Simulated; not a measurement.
Debugging a convergence test of the k-point mesh of CsEu₃, space group Fm-3m (Python API).

The script, `run_kconv.py`:
```python
"""Convergence of CsEu3 with the k-point mesh."""

import dft as az
from ase import Atoms


def main() -> None:
    atoms = Atoms(
        ["Cs", "Eu", "Eu", "Eu"],
        scaled_positions=[
            (0.0, 0.0, 0.0),
            (0.25, 0.25, 0.25),
            (0.75, 0.75, 0.75),
            (0.5, 0.5, 0.5),
        ],
        cell=[
            (0.0, 4.768532, 4.768532),
            (4.768532, 0.0, 4.768532),
            (4.768532, 4.768532, 0.0),
        ],
        pbc=True,
    )
    atoms.set_initial_magnetic_moments([0.0, 7, 7, 7])
    cseu3 = az.Crystal.from_ase(atoms)

    calc = (
        cseu3.calculation()
        .spin("collinear")
        .functional("PBEsol")
        .basis(41 * az.Ry)
        .occupations("Fermi-Dirac", width=0.1)
        .mixing("anderson", beta=1.5, ndim=2)
        .scf(max_iterations=95)
    )

    rows = []
    for value in [(2, 2, 2), (3, 3, 3), (4, 4, 4), (5, 5, 5)]:
        data = calc.kpoints(*value).run(threads=1).report
        rows.append((value, data["free_energy_ev"] / len(data["lattice"]["sites"]), data["n_iterations"], data["magnetization_mub"], data["n_kpoints"]))

    print("        mesh   F/atom (eV)    iterations  moment (muB)      k-points")
    for row in rows:
        print(f"{str(row[0]):>12s}  {row[1]:12.5f}  {row[2]:12d}  {row[3]:12.3f}  {row[4]:12d}")

    # differences from the last row
    for row in rows[:-1]:
        shift = 1000 * (row[1] - rows[-1][1])
        print(f"{row[0]}: {shift:+.2f} meV/atom" + ("  (within 2 meV)" if abs(shift) < 2 else ""))


if __name__ == "__main__":
    main()
```

```console
$ python run_kconv.py
Traceback (most recent call last):
  File "run_kconv.py", line 52, in <module>
    main()
    ~~~~^^
  File "run_kconv.py", line 38, in main
    data = calc.kpoints(*value).run(threads=1).report
           ~~~~~~~~~~~~~~~~~~~~~~~~^^^^^^^^^^^
  ...
dft.RefusalError: invalid value for `scf.mixing.beta`: must be finite and in (0, 1]; got 1.5
$ echo $?
1
```
(Library frames cut from the traceback.)

Why does it end like this?

The fault: the mixing step is too large. Mended:

```diff
--- before
+++ after
@@ -31,3 +31,2 @@
         .occupations("Fermi-Dirac", width=0.1)
-        .mixing("anderson", beta=1.5, ndim=2)
         .scf(max_iterations=95)
```

After the fix:

```console
$ python run_kconv.py
        mesh   F/atom (eV)    iterations  moment (muB)      k-points
   (2, 2, 2)   -7894.48295            14        22.868             3
   (3, 3, 3)   -7894.47801            14        22.608             4
   (4, 4, 4)   -7894.46928            13        22.624             8
   (5, 5, 5)   -7894.46948            13        22.836            10
(2, 2, 2): -13.47 meV/atom
(3, 3, 3): -8.53 meV/atom
(4, 4, 4): +0.21 meV/atom  (within 2 meV)
```

Open f shells: without a Hubbard U, without spin-orbit coupling; the state reached hangs on the start and needn't be the lowest. The overall sign of a collinear moment is arbitrary, and semilocal functionals can give small moments to compounds that are paramagnetic. This cell is a computed structure, which may not be the phase found in nature. Shifts are counted from the finest mesh, which is itself no proven limit. The whole script took 95 s on 1 thread of Arm Neoverse V2, on a shared host, peak memory 0.79 GiB.
